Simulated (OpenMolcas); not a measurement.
# Pt⁵⁺ among point charges: CASSCF and CASPT2 levels and susceptibility, part 2 of 2

How does a field of 6 point charges split the states of Pt⁵⁺, and what χT follows?

OpenMolcas 26.06; ANO-RCC-VDZP, DKH2, active space 5 electrons in 5 orbitals (5d), orbitals: per spin and parity. Surroundings: 6 point charges of -0.5 e arranged as an octahedron (Oh), 1.92 Å from the ion. The steps go on from the part before.

**7. CASPT2: IPEA 0.25, imaginary shift 0.1 (closed shells correlated: 5s 5p)**

Input file a.inp:

```
>>> COPY JOB001 $Project.JobIph
&CASPT2
Multistate=1 1
Frozen=14 16
IPEA=0.25
Imaginary=0.1
MaxIter=60
WThr=0.0 0.3 0.05
PrWF=0.5
NoMix
>>> COPY JOB002 $Project.JobIph
&CASPT2
Multistate=24 1 2 3 4 5 6 7 8 9 10 11 12 13 14 15 16 17 18 19 20 21 22
23 24
NoMult
Frozen=14 16
IPEA=0.25
Imaginary=0.1
MaxIter=60
WThr=0.0 0.3 0.05
PrWF=0.5
NoMix
>>> COPY JOB003 $Project.JobIph
&CASPT2
Multistate=75 1 2 3 4 5 6 7 8 9 10 11 12 13 14 15 16 17 18 19 20 21 22
23 24 25 26 27 28 29 30 31 32 33 34 35 36 37 38 39 40 41 42 43 44 45 46
47 48 49 50 51 52 53 54 55 56 57 58 59 60 61 62 63 64 65 66 67 68 69 70
71 72 73 74 75
NoMult
Frozen=14 16
IPEA=0.25
Imaginary=0.1
MaxIter=60
WThr=0.0 0.3 0.05
PrWF=0.5
NoMix
```

Command:

```
OMP_NUM_THREADS=1 MOLCAS_MEM=1689 MOLCAS_PROJECT=a pymolcas a.inp > a.log
```

Output:

```text
Orbital specifications:
      -----------------------

      Symmetry species                           1   2
                                                ag  au
      Frozen orbitals                           14  16
      Inactive orbitals                          1   3
      Active orbitals                            5   0
      Secondary orbitals                         7  13
      Deleted orbitals                           0   0
      Number of basis functions                 27  32
Type of calculation                        SS-CASPT2
      Fock operator                              state-specific
      IPEA shift                                 0.25
      Real shift                                 0.00
      Imaginary shift                            0.10
      The input orbitals will be transformed to quasi-canonical
Reference energy:      -18394.4406012444
      E2 (Non-variational):      -0.1707193405
      Shift correction:          -0.0000649752
      E2 (Variational):          -0.1707843157
      Total energy:          -18394.6113855601
      Residual norm:              0.0000000254
      Reference weight:           0.96869
      Contributions to the CASPT2 correlation energy
      Active & Virtual Only:         -0.0366464115
      One Inactive Excited:          -0.0888105934
      Two Inactive Excited:          -0.0452623356
::    CASPT2 Root  1     Total energy: -18394.61138556
Orbital specifications:
      -----------------------

      Symmetry species                           1   2
                                                ag  au
      Frozen orbitals                           14  16
      Inactive orbitals                          1   3
      Active orbitals                            5   0
      Secondary orbitals                         7  13
      Deleted orbitals                           0   0
      Number of basis functions                 27  32
Type of calculation                        SS-CASPT2
      Fock operator                              state-specific
      IPEA shift                                 0.25
      Real shift                                 0.00
      Imaginary shift                            0.10
      The input orbitals will be transformed to quasi-canonical
Reference energy:      -18394.3073035305
      E2 (Non-variational):      -0.1788748422
      Shift correction:          -0.0000770215
      E2 (Variational):          -0.1789518637
      Total energy:          -18394.4862553942
      Residual norm:              0.0000005832
      Reference weight:           0.96647
      Contributions to the CASPT2 correlation energy
      Active & Virtual Only:         -0.0401071006
      One Inactive Excited:          -0.0928346093
      Two Inactive Excited:          -0.0459331323
Reference energy:      -18394.3073035305
      E2 (Non-variational):      -0.1787029502
      Shift correction:          -0.0000773263
      E2 (Variational):          -0.1787802765
      Total energy:          -18394.4860838070
      Residual norm:              0.0000006017
      Reference weight:           0.96651
      Contributions to the CASPT2 correlation energy
      Active & Virtual Only:         -0.0400570516
      One Inactive Excited:          -0.0927348802
      Two Inactive Excited:          -0.0459110183
::    CASPT2 Root  1     Total energy: -18394.48625539
::    CASPT2 Root  2     Total energy: -18394.48608381
::    CASPT2 Root  3     Total energy: -18394.48598893
::    CASPT2 Root  4     Total energy: -18394.48323605
::    CASPT2 Root  5     Total energy: -18394.48325292
::    CASPT2 Root  6     Total energy: -18394.48324713
::    CASPT2 Root  7     Total energy: -18394.48246645
::    CASPT2 Root  8     Total energy: -18394.48247258
::    CASPT2 Root  9     Total energy: -18394.48193308
::    CASPT2 Root 10     Total energy: -18394.46082789
::    CASPT2 Root 11     Total energy: -18394.46069205
::    CASPT2 Root 12     Total energy: -18394.46082370
::    CASPT2 Root 13     Total energy: -18394.45921187
::    CASPT2 Root 14     Total energy: -18394.45919917
::    CASPT2 Root 15     Total energy: -18394.45922974
::    CASPT2 Root 16     Total energy: -18394.45792796
::    CASPT2 Root 17     Total energy: -18394.45795230
::    CASPT2 Root 18     Total energy: -18394.40154499
::    CASPT2 Root 19     Total energy: -18394.40153134
::    CASPT2 Root 20     Total energy: -18394.40154757
::    CASPT2 Root 21     Total energy: -18394.40076476
::    CASPT2 Root 22     Total energy: -18394.39899348
::    CASPT2 Root 23     Total energy: -18394.39940360
::    CASPT2 Root 24     Total energy: -18394.39900252
Orbital specifications:
      -----------------------

      Symmetry species                           1   2
                                                ag  au
      Frozen orbitals                           14  16
      Inactive orbitals                          1   3
      Active orbitals                            5   0
      Secondary orbitals                         7  13
      Deleted orbitals                           0   0
      Number of basis functions                 27  32
Type of calculation                        SS-CASPT2
      Fock operator                              state-specific
      IPEA shift                                 0.25
      Real shift                                 0.00
      Imaginary shift                            0.10
      The input orbitals will be transformed to quasi-canonical
Reference energy:      -18394.2486607056
      E2 (Non-variational):      -0.1783483297
      Shift correction:          -0.0000707170
      E2 (Variational):          -0.1784190467
      Total energy:          -18394.4270797523
      Residual norm:              0.0000003302
      Reference weight:           0.96699
      Contributions to the CASPT2 correlation energy
      Active & Virtual Only:         -0.0375122992
      One Inactive Excited:          -0.0990714527
      Two Inactive Excited:          -0.0417645777
Reference energy:      -18394.2486607056
      E2 (Non-variational):      -0.1782908192
      Shift correction:          -0.0000705530
      E2 (Variational):          -0.1783613722
      Total energy:          -18394.4270220779
      Residual norm:              0.0000003295
      Reference weight:           0.96702
      Contributions to the CASPT2 correlation energy
      Active & Virtual Only:         -0.0375072352
      One Inactive Excited:          -0.0990247976
      Two Inactive Excited:          -0.0417587864
::    CASPT2 Root  1     Total energy: -18394.42707975
::    CASPT2 Root  2     Total energy: -18394.42702208
::    CASPT2 Root  3     Total energy: -18394.42700907
::    CASPT2 Root  4     Total energy: -18394.42561584
::    CASPT2 Root  5     Total energy: -18394.42497452
::    CASPT2 Root  6     Total energy: -18394.42497330
::    CASPT2 Root  7     Total energy: -18394.42485324
::    CASPT2 Root  8     Total energy: -18394.42427862
::    CASPT2 Root  9     Total energy: -18394.42412370
::    CASPT2 Root 10     Total energy: -18394.42448650
::    CASPT2 Root 11     Total energy: -18394.42320370
::    CASPT2 Root 12     Total energy: -18394.42319277
::    CASPT2 Root 13     Total energy: -18394.42221436
::    CASPT2 Root 14     Total energy: -18394.41295279
::    CASPT2 Root 15     Total energy: -18394.41299106
::    CASPT2 Root 16     Total energy: -18394.41300755
::    CASPT2 Root 17     Total energy: -18394.40883329
::    CASPT2 Root 18     Total energy: -18394.40882732
::    CASPT2 Root 19     Total energy: -18394.40199251
::    CASPT2 Root 20     Total energy: -18394.40193296
::    CASPT2 Root 21     Total energy: -18394.40192792
::    CASPT2 Root 22     Total energy: -18394.39834349
::    CASPT2 Root 23     Total energy: -18394.39706989
::    CASPT2 Root 24     Total energy: -18394.39706923
::    CASPT2 Root 25     Total energy: -18394.39693555
::    CASPT2 Root 26     Total energy: -18394.38552194
::    CASPT2 Root 27     Total energy: -18394.38555534
::    CASPT2 Root 28     Total energy: -18394.38553700
::    CASPT2 Root 29     Total energy: -18394.38528404
::    CASPT2 Root 30     Total energy: -18394.38525564
```

This run took 12 s in all on 1 thread, shared host.

SS-CASPT2: lowest energy less the reference's lowest, -0.1708 hartree; reference weights 0.960 to 0.969.

Spin-free states, with their symmetry labels:

| state | degeneracy | E (cm-1) | free-ion L (%) |
| --- | --- | --- | --- |
| 6A1 | 1 | 0 | S (100) |
| 4T1 | 3 | 27495 | G (89) |
| 4T2 | 3 | 28124 | G (99) |
| 4E | 2 | 28294 | G (100) |
| 4A1 | 1 | 28412 | G (100) |
| 4T1 | 3 | 33054 | P (89) |
| 4T2 | 3 | 33398 | D (98) |
| 4E | 2 | 33677 | D (100) |
| 2T2 | 3 | 40460 | I (89) |
| 2A2 | 1 | 40772 | I (93) |
| 2T1 | 3 | 40921 | I (95) |
| 2T2 | 3 | 41061 | I (96) |
| 2E | 2 | 41302 | I (99) |
| 2A1 | 1 | 41518 | I (100) |
| 2T2 | 3 | 43544 | D (62) |
| 2E | 2 | 44456 | D (90) |
| 2T1 | 3 | 45966 | F (88) |
| 4T1 | 3 | 46055 | F (100) |
| 4A2 | 1 | 46226 | F (100) |
| 4T2 | 3 | 46584 | F (98) |
| 2A2 | 1 | 46757 | F (93) |
| 2T2 | 3 | 47047 | F (50) |
| 2T1 | 3 | 49568 | H (80) |
| 2E | 2 | 49627 | H (48) |

With spin-orbit coupling:

```
E (cm-1)  Degeneracy  Label  2S+1               g
       0           2     Γ7     6  3.17 3.17 3.17
      71           4     Γ8     6                
   18440           2     Γ7     4  1.85 1.85 1.85
   19890           4     Γ8     4                
   26840           2     Γ7     4  3.35 3.35 3.35
   27020           4     Γ8     4                
   27160           2     Γ6     4  2.43 2.43 2.43
   27420           4     Γ8     4                
   28770           2     Γ7     4  4.17 4.17 4.17
   28870           4     Γ8     4                
   29160           2     Γ6     4  4.42 4.42 4.42
   29220           4     Γ8     4                
   29530           4     Γ8     4                
   30330           4     Γ8     4                
   30440           2     Γ6     4  3.75 3.75 3.75
   30560           2     Γ7     4  2.03 2.03 2.03
   30720           4     Γ8     4                
   32870           2     Γ6     4  2.09 2.09 2.09
   36220           2     Γ6     4  2.91 2.91 2.91
   36800           4     Γ8     4                
   37710           2     Γ7     4  2.98 2.98 2.98
   38890           4     Γ8     4                
   39080           2     Γ7     4  1.23 1.23 1.23
   42530           4     Γ8     2
```

Powder χT (cm³ K/mol): 1.06 at 2 K, 1.24 at 5 K, 1.53 at 10 K, 2.12 at 20 K, 3.30 at 50 K, 3.78 at 100 K, 3.89 at 150 K, 3.92 at 200 K, 3.94 at 250 K, 3.95 at 300 K.

A ligand-field fit to the states below 45000 cm-1 gives 10Dq = 2050 cm-1, B = 771 cm-1 and C = 3917 cm-1 (C/B = 5.08), with a deviation of 715 cm-1.

**8. The methods side by side**

A. CASSCF
B. SS-CASPT2, IPEA 0.25, imaginary shift 0.1 (closed shells correlated: 5s 5p)

| method | ground state | first gap with spin-orbit (cm-1) | χT at 300 K |
| --- | --- | --- | --- |
| A | 6A1 | 57.1 | 4.03 |
| B | 6A1 | 71.1 | 3.95 |

**9. Summary of results**

What follows sums up all 2 parts.

```
                 quantity                                                                        value
                   method  SS-CASPT2, IPEA 0.25, imaginary shift 0.1 (closed shells correlated: 5s 5p)
   spin-free ground state                                              6A1, 1-fold in its orbital part
             lowest level                                              2-fold Γ7, g = 3.17, 3.17, 3.17
               next level                                                                    71.1 cm⁻¹
              χT at 300 K                                                               3.95 cm³ K/mol
effective moment at 300 K                                                                      5.62 μB
```

Cost by method:

| method | time of its own steps | time with the reference |
| --- | --- | --- |
| A. CASSCF | 39 s | 39 s |
| B. SS-CASPT2, IPEA 0.25, imaginary shift 0.1, +5s 5p | 12 s | 51 s |

Times are of one thread on a shared host.

In words: The spin-free ground state (6A1) comes to 100 % from free-ion S terms and keeps the highest spin of the shell. χT at 300 K is 3.95, against 4.39 cm³ K/mol for the spin alone, so spin-orbit coupling lowers it. An active space of the d shell alone favours high spin; real ions in strong fields can be low spin. A ligand-field fit to the states below 45000 cm-1 gives 10Dq = 2050 cm-1, B = 771 cm-1 and C = 3917 cm-1 (C/B = 5.08), with a deviation of 715 cm-1. CASPT2 does not keep the components of a term degenerate, and the means are used. The field of point charges can differ much from that of real complexes. With metal d orbitals alone active, the gaps between spin states are rough; where two lie within a few thousand cm-1, their order is open. Point charges carry no covalency, so the field is a model and not that of real ligands.
